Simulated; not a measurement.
Input file:

```yaml
crystal:
  lattice:
    - [6.4747, 0.0, 0.0]
    - [0.0, 6.4747, 0.0]
    - [0.0, 0.0, 6.4747]
  atoms:
    - { symbol: Si, position: [0.375, 0.5, 0.75] }
    - { symbol: Si, position: [0.75, 0.375, 0.5] }
    - { symbol: Si, position: [0.125, 0.5, 0.25] }
    - { symbol: Si, position: [0.25, 0.125, 0.5] }
    - { symbol: Si, position: [0.5, 0.75, 0.375] }
    - { symbol: Si, position: [0.5, 0.25, 0.125] }
    - { symbol: "N", position: [0.2814, 0.2814, 0.2814] }
    - { symbol: "N", position: [0.0314, 0.9686, 0.4686] }
    - { symbol: "N", position: [0.2186, 0.7186, 0.7814] }
    - { symbol: "N", position: [0.4686, 0.0314, 0.9686] }
    - { symbol: "N", position: [0.7814, 0.2186, 0.7186] }
    - { symbol: "N", position: [0.0314, 0.0314, 0.0314] }
    - { symbol: "N", position: [0.9686, 0.4686, 0.0314] }
    - { symbol: Si, position: [0.875, 0.0, 0.25] }
    - { symbol: Si, position: [0.25, 0.875, 0.0] }
    - { symbol: Si, position: [0.625, 0.0, 0.75] }
    - { symbol: Si, position: [0.75, 0.625, 0.0] }
    - { symbol: Si, position: [0.0, 0.25, 0.875] }
    - { symbol: Si, position: [0.0, 0.75, 0.625] }
    - { symbol: "N", position: [0.7814, 0.7814, 0.7814] }
    - { symbol: "N", position: [0.5314, 0.4686, 0.9686] }
    - { symbol: "N", position: [0.7186, 0.2186, 0.2814] }
    - { symbol: "N", position: [0.7186, 0.7814, 0.2186], spin: 1.0 }
    - { symbol: "N", position: [0.2814, 0.7186, 0.2186] }
    - { symbol: "N", position: [0.5314, 0.5314, 0.5314] }
    - { symbol: "N", position: [0.2186, 0.2814, 0.7186] }
    - { symbol: "N", position: [0.4686, 0.9686, 0.5314] }
magnetization:
  spin_polarized: true
total_charge: 2
basis:
  ecutwfc: 420.0
kpoints:
  mp_grid: { grid: [2, 2, 2] }
hamiltonian:
  xc: pbe
  dispersion: d3bj
  pseudopotentials: { kind: paw, paw: { folder: soft_1 } }
scf:
  occupations: { method: fermi_dirac, width: 0.05 }
  lower_state_search: "off"
relax:
  f_tol: 0.03
  max_steps: 60
  adjacent_minimum: "off"
```

Run as:

```bash
$ dft run input.yaml --threads 2 --pin off --max-ram 5120MiB --backend cpu --events-out ev --progress --plain --runs-dir out
```

Hardware: 2 threads of Arm Neoverse N1 (shared host).

Task: Roughly how long does this run take, and how much memory?

Result: 73 s, with a peak of 0.65 GiB, for 4 ionic steps.
